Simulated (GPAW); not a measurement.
The system is KAlO3.

```
CELL_PARAMETERS angstrom
3.86701 0.00000 0.00000
0.00000 3.86701 0.00000
0.00000 0.00000 3.86701
ATOMIC_POSITIONS crystal
K 0.00000 0.00000 0.00000
Al 0.50000 0.50000 0.50000
O 0.00000 0.50000 0.50000
O 0.50000 0.00000 0.50000
O 0.50000 0.50000 0.00000
```

The cell comes from a database or a generator and needn't be the stable form of this composition.

```yaml
Program: GPAW 26.7.0
Task: single point
Functional: PBEsol
Potentials_or_basis: PAW data sets generated in the run's folder for this functional
Cutoff: 800 eV
Basis: pw
k_mesh: 7 × 7 × 7
Occupations: fermi-dirac, width 0.05 eV
Spin: no spin polarisation
```

On this cell: pressure -5.2 GPa; largest force zero by symmetry; band gap on the k mesh none (metal or under the smearing width).

The same run follows on a disturbed copy (atoms moved at random, drawn with an rms of 0.05 Å):

```
K Al O
1.0
     3.86701    0.00000    0.00000
     0.00000    3.86701    0.00000
     0.00000    0.00000    3.86701
K Al O
1 1 3
Direct
  0.99843 0.01336 0.00166
  0.49454 0.51332 0.51448
  0.99666 0.50986 0.48218
  0.48225 0.00518 0.48626
  0.50408 0.50396 0.00244
```

Q: What changes?

A: The energy (extrapolated to zero smearing) moves by +14.0 meV/atom; pressure -4.9 GPa; largest force 0.848 eV/Å; band gap on the k mesh none (metal or under the smearing width).

Forces on the atoms (eV/Å):
```
K   -0.089 -0.083 -0.123
Al   0.066 -0.300 -0.790
O   -0.129 -0.002  0.517
O    0.303  0.267  0.430
O   -0.152  0.117 -0.034
```

Stress tensor (GPa, compression positive):
```
-5.10 -0.08  0.07
-0.08 -4.90 -0.12
 0.07 -0.12 -4.72
```

Run times: of two timed runs behind this (PBEsol single point; inputs of 5 atoms), the shorter took 40 s of wall time and the longer 6.2 min, on one thread of Intel Xeon at 2.7 GHz. The hosts were shared, so the times are rough.
